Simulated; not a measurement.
# SiO2: response to strain

SiO2 is deformed so: zz strain of -3 %. What stress and forces result, by LAPW, PAW and all-electron datasets made for the crystal?

Program: an electronic-structure code. Level of theory: DFT PBE, scalar-relativistic. These are calculated values, not measurements.

## 1. Starting point

Symmetry: P4_2/mnm, No. 136, tetragonal system. The conventional cell has a = 4.180 Å, b = 4.180 Å, c = 2.668 Å, α = 90.00°, β = 90.00°, γ = 90.00°. Si (site symmetry mmm) has 6 O at 1.76 to 1.81 Å as nearest neighbours. Around O (site symmetry m2m) lie 3 Si at 1.76 to 1.81 Å.

Structure file:

```xyz
6
Lattice="4.1801 0.0000 0.0000 0.0000 4.1801 0.0000 0.0000 0.0000 2.6678" Properties=species:S:1:pos:R:3 pbc="T T T"
Si    0.0000    0.0000    0.0000
Si    2.0901    2.0901    1.3339
O     1.2820    1.2820    0.0000
O     0.8080    3.3721    1.3339
O     2.8981    2.8981    0.0000
O     3.3721    0.8080    1.3339
```

Atoms are numbered in the order of the input: Si1, Si2, O3, O4, O5, O6.

## 2. The deformed structure

Space group P4_2/mnm before, P4_2/mnm after.

## 3. LAPW, all electrons

Input file input.yaml:

```yaml
crystal:
  lattice:
    - [4.1801, 0.0, 0.0]
    - [0.0, 4.1801, 0.0]
    - [0.0, 0.0, 2.587766]
  atoms:
    - { symbol: Si, position: [0.0, 0.0, 0.0] }
    - { symbol: Si, position: [0.5, 0.5, 0.5] }
    - { symbol: O, position: [0.3067, 0.3067, 0.0] }
    - { symbol: O, position: [0.1933, 0.8067, 0.5] }
    - { symbol: O, position: [0.6933, 0.6933, 0.0] }
    - { symbol: O, position: [0.8067, 0.1933, 0.5] }
kpoints:
  mp_grid: { grid: [6, 6, 9] }
  band_path:
    path:
      - [0.0, 0.0, 0.0]
      - [0.0, 0.5, 0.0]
      - [0.5, 0.5, 0.0]
      - [0.0, 0.0, 0.0]
      - [0.0, 0.0, 0.5]
      - [0.0, 0.5, 0.5]
      - [0.5, 0.5, 0.5]
      - [0.0, 0.0, 0.5]
      - [0.0, 0.5, 0.0]
    npoints: 5
scf:
  occupations: { method: fermi_dirac, width: 0.03 }
hamiltonian:
  xc: pbe
  pseudopotentials: { kind: all_electron, lapw: { basis_error: 0.001 } }
output:
  forces: true
  stress: true
  eigenvalues: true
```

The run is started by

```sh
$ dft run input.yaml --threads 2 --pin off --max-ram 6144MiB --backend cpu --events-out ev --progress --plain --runs-dir out
```

Output:

```text
LAPW: plane waves up to 11.196 Å⁻¹, error target 1.0e-3 eV per atom; small_component_spin mean_spin; O in spheres of 0.839 Å, 8 of its electrons in bands, Dirac shells []; Si in spheres of 0.887 Å, 12 of its electrons in bands, Dirac shells []
Engine: dft
Pseudopotentials: kind: all_electron
Pseudopotential: Si, LAPW, valence charge 12, Koelling and Harmon's equation, gaussian nucleus
Pseudopotential: O, LAPW, valence charge 8, Koelling and Harmon's equation, gaussian nucleus
Functional definition: PBE
  parameter kappa = 0.804
  parameter beta = 0.06672455060314922
  exchange = pbe_x(kappa = kappa, mu = beta*pi^2/3)
  correlation = pbe_c(beta = beta)
Crystal: 6 atoms, lattice volume = 45.217 Å³
Basis set: ecut = 477.59250834540336 eV, 1089 PW (Γ), exchange–correlation at level 2
Bands: 34, of which v1, the nominal top of the filled ones, is band 28 counted from 1 (27 counted from 0)
Symmetry: 16 space group operations
Space group: P42/mnm (ITA 136), of the structure as read, at distance tolerance 3.6e-5 Å
k-points: 50 of 324
Non-local potential: Si, projectors of the file, none
Non-local potential: O, projectors of the file, none
Initial density: superposition of atomic densities (chi_scale 0.1, normalization cell, long waves kept (reshape's long-wave potential 0.00 eV rms))
Initial wavefunctions: plane waves of lowest kinetic energy (no species holds an atomic orbital)
Functional: x = pbe(κ = 0.804, μ = 0.2195149727645171), c = pbe(β = 0.06672455060314922)
iter 1 solved again at ethr=1.53e-2 eV; its pass at ethr=1.00e-1 eV (dr2=8.57e0 eV) is discarded
SCF iter   1: F=—  HF=-23988.133262 eV  |F-HF|=—  |Δ(HF+E_count)|=         —  Δρ=1.56e-1  dr2=8.57e0  ethr=1.53e-2  ⟨swp⟩=2.0  Hψ=11782  notcnv=0
preconditioner: auto → none  [insulator: Δε(μ)=7.927 eV  Ē_g=20.555 eV  σ=0.030 eV  W_gap=1.00  n_scr=10 (ndim 8)  ℏωp=31.2 eV  f_vac=0.000  D(μ)=0.00/eV (n_scr^D=0)  ε∞_Penn≈3.3]
iter 2 solved again at ethr=3.05e-4 eV; its pass at ethr=1.53e-2 eV (dr2=1.71e-1 eV) is discarded
SCF iter   2: F=—  HF=-23983.718994 eV  |F-HF|=—  |Δ(HF+E_count)|=    4.41e0  Δρ=3.07e-2  dr2=1.72e-1  ethr=3.05e-4  ⟨swp⟩=2.7  Hψ=9213  notcnv=0  defer=1
SCF iter   3: F=—  HF=-23983.437551 eV  |F-HF|=—  |Δ(HF+E_count)|=         —  Δρ=1.96e-2  dr2=1.00e-1  ethr=3.05e-4  ⟨swp⟩=3.0  Hψ=5958  notcnv=0
the basis was enlarged: its passes take 612.8 KiB over the memory plan, 2 of 2 planned eigensolver slots
SCF iter   4: F=—  HF=-23983.454189 eV  |F-HF|=—  |Δ(HF+E_count)|=   1.66e-2  Δρ=1.98e-3  dr2=1.11e-3  ethr=1.79e-4  ⟨swp⟩=2.2  Hψ=5160  notcnv=0
SCF iter   5: F=—  HF=-23983.454581 eV  |F-HF|=—  |Δ(HF+E_count)|=   3.93e-4  Δρ=2.70e-4  dr2=1.77e-5  ethr=1.99e-6  ⟨swp⟩=2.1  Hψ=4860  notcnv=0
SCF iter   6: F=—  HF=-23983.454604 eV  |F-HF|=—  |Δ(HF+E_count)|=   2.23e-5  Δρ=3.42e-5  dr2=4.13e-7  ethr=3.17e-8  ⟨swp⟩=3.0  Hψ=5475  notcnv=0
SCF iter   7: F=-23983.454604 eV  HF=-23983.454604 eV  |F-HF|=1.54e-8  |Δ(HF+E_count)|=   1.33e-7  Δρ=7.62e-6  dr2=1.39e-8  ethr=7.38e-10  ⟨swp⟩=2.7  Hψ=4912  notcnv=0
SCF 1 converged in 7 iterations: F = -23983.454604 eV  dr2 = 1.39e-8
NSCF: frozen V_eff on 41 k-points
SCF converged after 7 iterations
Free energy (F): -23983.454604 eV
Harris-Foulkes:  -23983.454604 eV  (|F-HF|=1.54e-8)
Internal energy: -23983.454604 eV  (E = F + TS)
E sigma→0 (E₀):  -23983.454604 eV
Fermi energy:    15.306040 eV
--- Per-component energies (eV) ---
  E_band       = -5251.605419
  E_kinetic    = 24032.321073
  E_xc         = -2082.752230
  E_electrostatic = -45933.023447  (all electrons and nuclei)
  E_smearing   = -0.000000  (= −TS)
  E_closure    = 0.000000  (closes the sum)
  E_atoms      = -23937.327779  (free atoms, spherical and without spin; not in F)
  Σ components = -23983.454604   (vs F -23983.454604, Δ=0.00e0)
  Basis errors (estimates in eV, not in F): energy 5.0e-4 per atom: plane waves 4.5e-4 (2.7e-4 summed), levels above the bands 2.4e-137, relativity 1.2e-7, radial functions 4.7e-5, core shells 1.1e-11; eigenvalues (radial functions only) 2.3e-6; not estimated: angular momenta, meshes, grids; target (lapw.basis_error) 1.0e-3; muffin-tin radii O 0.839 Å, Si 0.887 Å
--- Forces (eV/Å), atoms counted from 1 ---
  atom   1  Si     0.00000000     0.00000000     0.00000000
  atom   2  Si     0.00000000    -0.00000000     0.00000000
  atom   3  O     -0.21751597    -0.21751597     0.00000000
  atom   4  O      0.21751597    -0.21751597     0.00000000
  atom   5  O      0.21751597     0.21751597     0.00000000
  atom   6  O     -0.21751597     0.21751597     0.00000000
  max |Σ_I F_I| component: 0.00e0 eV/Å
--- Stress (GPa, compression-positive) ---
       17.404342       0.000000       0.000000
        0.000000      17.404342       0.000000
        0.000000       0.000000      36.529156
  P = ⅓ Tr σ = 23.7793 GPa (237.793 kbar)
--- Band table (eV; the first three rows and the last of 50) ---
  k-point 0: bands = ["-492.7204", "-492.7204", "-492.7204", "-492.7204", "-121.8731", "-121.8730", "-77.9553", "-77.9553", "-77.9430", "-77.9427", "-77.9178", "-77.9178", "-10.7285", "-7.0025", "-7.0025", "-6.8572", "1.1678", "5.4531", "5.4531", "5.6837", "6.8687", "7.0220", "9.1195", "9.1195", "9.7534", "11.2431", "11.2431", "12.1528", "18.4585", "19.4846", "21.4045", "21.4045", "23.4119", "24.7955"]
  k-point 1: bands = ["-492.7204", "-492.7204", "-492.7204", "-492.7204", "-121.8729", "-121.8729", "-77.9552", "-77.9552", "-77.9442", "-77.9440", "-77.9176", "-77.9176", "-10.5507", "-6.9054", "-6.9054", "-6.8153", "1.2475", "5.6019", "5.6019", "5.8770", "6.4634", "6.6625", "8.5175", "8.5175", "9.1296", "11.1239", "11.1239", "12.0176", "19.0168", "20.4436", "22.1278", "22.1278", "23.0337", "25.1286"]
  k-point 2: bands = ["-492.7204", "-492.7204", "-492.7204", "-492.7204", "-121.8726", "-121.8726", "-77.9550", "-77.9550", "-77.9474", "-77.9472", "-77.9173", "-77.9173", "-10.0358", "-6.7639", "-6.6447", "-6.6447", "1.4252", "5.4634", "5.8690", "6.0246", "6.0246", "6.4427", "7.2012", "7.2012", "7.9704", "10.7417", "10.7417", "11.5748", "19.9888", "22.4008", "22.7221", "23.6794", "23.6794", "25.9120"]
  k-point 49: bands = ["-492.7204", "-492.7204", "-492.7204", "-492.7204", "-121.8720", "-121.8720", "-77.9546", "-77.9546", "-77.9532", "-77.9532", "-77.9167", "-77.9167", "-7.5773", "-7.5773", "-6.3099", "-6.3099", "1.3834", "1.3834", "3.8884", "3.8884", "7.4098", "7.4098", "7.5171", "7.5171", "10.2838", "10.2838", "10.5189", "10.5189", "19.7842", "19.7842", "23.3443", "23.3443", "24.0216", "24.0216"]
```

Wall time 32 s (2 threads of Arm Neoverse V1, shared host); peak memory 0.56 GiB.

Result: pressure 23.78 GPa; gap 6.31 eV, direct at Γ; largest force 0.308 eV/Å.

## 4. PAW with frozen cores

Input file input.yaml:

```yaml
crystal:
  lattice:
    - [4.1801, 0.0, 0.0]
    - [0.0, 4.1801, 0.0]
    - [0.0, 0.0, 2.587766]
  atoms:
    - { symbol: Si, position: [0.0, 0.0, 0.0] }
    - { symbol: Si, position: [0.5, 0.5, 0.5] }
    - { symbol: O, position: [0.3067, 0.3067, 0.0] }
    - { symbol: O, position: [0.1933, 0.8067, 0.5] }
    - { symbol: O, position: [0.6933, 0.6933, 0.0] }
    - { symbol: O, position: [0.8067, 0.1933, 0.5] }
kpoints:
  mp_grid: { grid: [6, 6, 9] }
scf:
  occupations: { method: fermi_dirac, width: 0.03 }
hamiltonian:
  xc: pbe
  pseudopotentials: { kind: paw }
output:
  forces: true
  stress: true
  eigenvalues: true
  efg: { contact_densities: true }
  write_density: true
  write_potential: true
  elf: true
  volumetric_format: npy
```

The run is started by

```sh
$ dft run input.yaml --threads 2 --pin off --max-ram 6144MiB --backend cpu --events-out ev --progress --plain --runs-dir out
```

Output:

```text
[... 1 set-up line as earlier in the session ...]
Pseudopotentials: kind: paw
Pseudopotential: Si, paw, valence charge 4, recommended cutoff 420 eV (normal)
Pseudopotential: O, paw, valence charge 6, recommended cutoff 420 eV (normal)
[... 5 set-up lines as earlier in the session ...]
Crystal: 6 atoms, lattice volume = 45.217 Å³
Basis set: ecut = 420 eV, 881 PW (Γ), exchange–correlation on 60×60×36 points (8 copies of the dense FFT grid, shifted against one another)
Bands: 22, of which v1, the nominal top of the filled ones, is band 16 counted from 1 (15 counted from 0)
[... 2 set-up lines as earlier in the session ...]
k-points: 50 of 324
Non-local potential: Si, projectors of the file, l = 0: 2, l = 1: 2, l = 2: 2
Non-local potential: O, projectors of the file, l = 0: 2, l = 1: 2, l = 2: 1
PAW form: soft (Blöchl's): semilocal exchange-correlation on the pseudo side does not see the compensation charge
PAW one-centre angular grid: Si, 110 points (default); XC on 64 Gauss nodes
PAW one-centre angular grid: O, 110 points (default); XC on 64 Gauss nodes
Initial density: superposition of atomic densities (neutral atoms: chi_scale 0, normalization atom), corrected by the library's trained network
Initial wavefunctions: pseudopotential atomic-orbital guess
[... 1 set-up line as earlier in the session ...]
SCF iter   1: F=—  HF=-3546.759434 eV  |F-HF|=—  |Δ(HF+E_count)|=         —  Δρ=3.47e-3  dr2=2.18e-3  ethr=1.77e-3  ⟨swp⟩=6.2  Hψ=6067  notcnv=0
preconditioner: auto → none  [insulator: Δε(μ)=6.296 eV  Ē_g=19.325 eV  σ=0.030 eV  W_gap=1.00  n_scr=10 (ndim 8)  ℏωp=31.2 eV  f_vac=0.000  D(μ)=0.00/eV (n_scr^D=0)  ε∞_Penn≈3.6]
SCF iter   2: F=—  HF=-3546.760122 eV  |F-HF|=—  |Δ(HF+E_count)|=   6.88e-4  Δρ=1.69e-3  dr2=4.60e-4  ethr=6.82e-6  ⟨swp⟩=2.0  Hψ=2326  notcnv=0  defer=30
SCF iter   3: F=—  HF=-3546.760168 eV  |F-HF|=—  |Δ(HF+E_count)|=   4.65e-5  Δρ=7.59e-4  dr2=6.56e-5  ethr=1.44e-6  ⟨swp⟩=2.0  Hψ=1613  notcnv=0  defer=30
SCF iter   4: F=—  HF=-3546.760061 eV  |F-HF|=—  |Δ(HF+E_count)|=   1.07e-4  Δρ=2.64e-4  dr2=9.24e-6  ethr=2.05e-7  ⟨swp⟩=2.1  Hψ=1816  notcnv=0  defer=30
SCF iter   5: F=—  HF=-3546.760069 eV  |F-HF|=—  |Δ(HF+E_count)|=   8.09e-6  Δρ=5.17e-5  dr2=4.14e-7  ethr=2.89e-8  ⟨swp⟩=2.6  Hψ=1864  notcnv=0  defer=30
SCF iter   6: F=-3546.760070 eV  HF=-3546.760070 eV  |F-HF|=4.11e-10  |Δ(HF+E_count)|=   2.85e-7  Δρ=5.71e-6  dr2=7.13e-9  ethr=3.13e-10  ⟨swp⟩=12.3  Hψ=8094  notcnv=0
SCF 1 converged in 6 iterations: F = -3546.760070 eV  dr2 = 7.13e-9
SCF converged after 6 iterations
Free energy (F): -3546.760070 eV
Harris-Foulkes:  -3546.760070 eV  (|F-HF|=4.11e-10)
Internal energy: -3546.760070 eV  (E = F + TS)
E sigma→0 (E₀):  -3546.760070 eV
Fermi energy:    14.150258 eV
--- Per-component energies (eV) ---
  E_band       = 76.080920
  E_kinetic    = 822.091245
  E_local      = -1206.276357  (includes V_loc(G=0)·N_el)
  E_nonlocal   = 238.036950
  E_hartree    = 429.195455
  E_xc         = -414.000688
  E_vxc        = -482.312156  (∫ρ·V_xc dr)
  E_paw        = -1662.925575  (= ΣΔE_a)
  E_vpaw       = -153.857468  (= ΣTr[D̂ρ^β])
  E_aug_tail   = 0.010129  (compensation charges beyond the density's cutoff)
  E_ewald      = -1752.891229
  E_smearing   = -0.000000  (= −TS)
  E_closure    = 0.000000  (closes the sum)
  Σ components = -3546.760070   (vs F -3546.760070, Δ=0.00e0)
--- Forces (eV/Å), atoms counted from 1 ---
  atom   1  Si     0.00000000     0.00000000     0.00000000
  atom   2  Si     0.00000000    -0.00000000     0.00000000
  atom   3  O     -0.22060143    -0.22060143     0.00000000
  atom   4  O      0.22060143    -0.22060143     0.00000000
  atom   5  O      0.22060143     0.22060143     0.00000000
  atom   6  O     -0.22060143     0.22060143     0.00000000
  max |Σ_I F_I| component: 8.33e-17 eV/Å
--- Stress (GPa, compression-positive) ---
       17.456410       0.000000       0.000000
        0.000000      17.456410       0.000000
        0.000000       0.000000      36.586865
  P = ⅓ Tr σ = 23.8332 GPa (238.332 kbar)
--- PAW observables at the nuclei: V_zz in 10²¹ V/m², potentials from the cell's mean, atoms counted from 1 ---
  atom   1  Si V_zz =    +3.123071   η = 0.2168   by run symmetry: allowed
            electrostatic potential = -1361.728712 V   contact ρ = 12799.543511 e/Å³
  atom   2  Si V_zz =    +3.123071   η = 0.2168   by run symmetry: allowed
            electrostatic potential = -1361.728712 V   contact ρ = 12799.543511 e/Å³
  atom   3  O  V_zz =   -10.543275   η = 0.2417   by run symmetry: allowed
            electrostatic potential = -626.878702 V   contact ρ = 2153.769973 e/Å³
  atom   4  O  V_zz =   -10.543275   η = 0.2417   by run symmetry: allowed
            electrostatic potential = -626.878702 V   contact ρ = 2153.769973 e/Å³
  atom   5  O  V_zz =   -10.543275   η = 0.2417   by run symmetry: allowed
            electrostatic potential = -626.878702 V   contact ρ = 2153.769973 e/Å³
  atom   6  O  V_zz =   -10.543275   η = 0.2417   by run symmetry: allowed
            electrostatic potential = -626.878702 V   contact ρ = 2153.769973 e/Å³
--- Band table (eV; the first three rows and the last of 50) ---
  k-point 0: bands = ["-11.8809", "-8.1555", "-8.1555", "-8.0106", "0.0145", "4.3011", "4.3011", "4.5340", "5.7189", "5.8677", "7.9715", "7.9715", "8.5995", "10.0900", "10.0900", "11.0036", "17.2962", "18.3398", "20.2577", "20.2577", "22.2737", "23.6496"]
  k-point 1: bands = ["-11.7031", "-8.0585", "-8.0585", "-7.9687", "0.0943", "4.4502", "4.4502", "4.7274", "5.3103", "5.5116", "7.3691", "7.3691", "7.9770", "9.9716", "9.9716", "10.8680", "17.8551", "19.2961", "20.9809", "20.9809", "21.8924", "23.9865"]
  k-point 2: bands = ["-11.1882", "-7.9172", "-7.7980", "-7.7980", "0.2724", "4.3123", "4.7169", "4.8735", "4.8735", "5.2932", "6.0514", "6.0514", "6.8199", "9.5912", "9.5912", "10.4252", "18.8298", "21.2469", "21.5792", "22.5318", "22.5318", "24.7709"]
  k-point 49: bands = ["-8.7297", "-8.7297", "-7.4632", "-7.4632", "0.2312", "0.2312", "2.7375", "2.7375", "6.2589", "6.2589", "6.3670", "6.3670", "9.1329", "9.1329", "9.3685", "9.3685", "18.6327", "18.6327", "22.1978", "22.1978", "22.8760", "22.8760"]
```

Run time: 2.7 s. Hardware: 2 threads of Arm Neoverse V1, shared host; peak memory 0.35 GiB.

This run gives: pressure 23.83 GPa; gap on the k mesh 6.29 eV; largest force 0.312 eV/Å; Vzz Si1 3.12 (η = 0.22), O3 -10.54 (η = 0.24) (10²¹ V/m²).

Density in a lattice plane of the grid's cell (edges 4.18 and 4.18 Å, at 0.000 of the third edge), which holds Si and O.

Ten even steps from ' ' (0.06 e/Å³) to '@' (7.45 e/Å³):
```
                                                
                                                
                              ..::::......      
                          ..::--++++==::....    
                          ..--**%%%%**==::..    
                        ..::==##@@@@%%++--..    
                        ..::==**%%@@##++::..    
                          ..::==++**++--..      
                            ..::::::::..        
              ....              ....            
          ..::::::::..                          
        ..--++**++==::..                        
      ..::++##@@%%**==::..                      
      ..--++%%@@@@##==::..                      
      ..::==**%%%%**--..                        
      ....::==++++--::..                        
        ......::::..                            
                                                
                                                
                                                
```
Columns run along the first of these edges and rows up along the second, over one cell in 24 and 20 even steps from the bottom left corner. Atoms in the plane (fractional): Si at (0.00, 0.00), O at (0.31, 0.31), O at (0.69, 0.69).

ELF in the same plane.

Ten even steps from '0' (0.02) to '9' (0.85):
```
100011100000012333443211
000111100000246788887531
111111000001479999999852
111111000003699999999963
111100000014799866799963
100000000014798633689963
000000000013688644799862
000000011012478878999852
000013343211246889998631
001356777542124577765310
013689998864211234331000
025899987887421011000000
026899744688631000000000
136998633689741000000000
136999766899741000000111
136999999999630000011111
125899999997410000011111
013578888764200000111100
111234433321000000111000
520011110000000001111002
```
Columns run along the first of these edges and rows up along the second, over one cell in 24 and 20 even steps from the bottom left corner. Atoms in the plane (fractional): Si at (0.00, 0.00), O at (0.31, 0.31), O at (0.69, 0.69).

Both are smooth fields of the valence electrons: close to the nuclei they are not physical.

Maxima of ELF outside the ion cores: 0.87 on the O–Si line, 0.7 Å from O; 0.85 beside O, off the lines to its neighbours, 0.6 Å from O.

(Continued in part 2 of 2.)
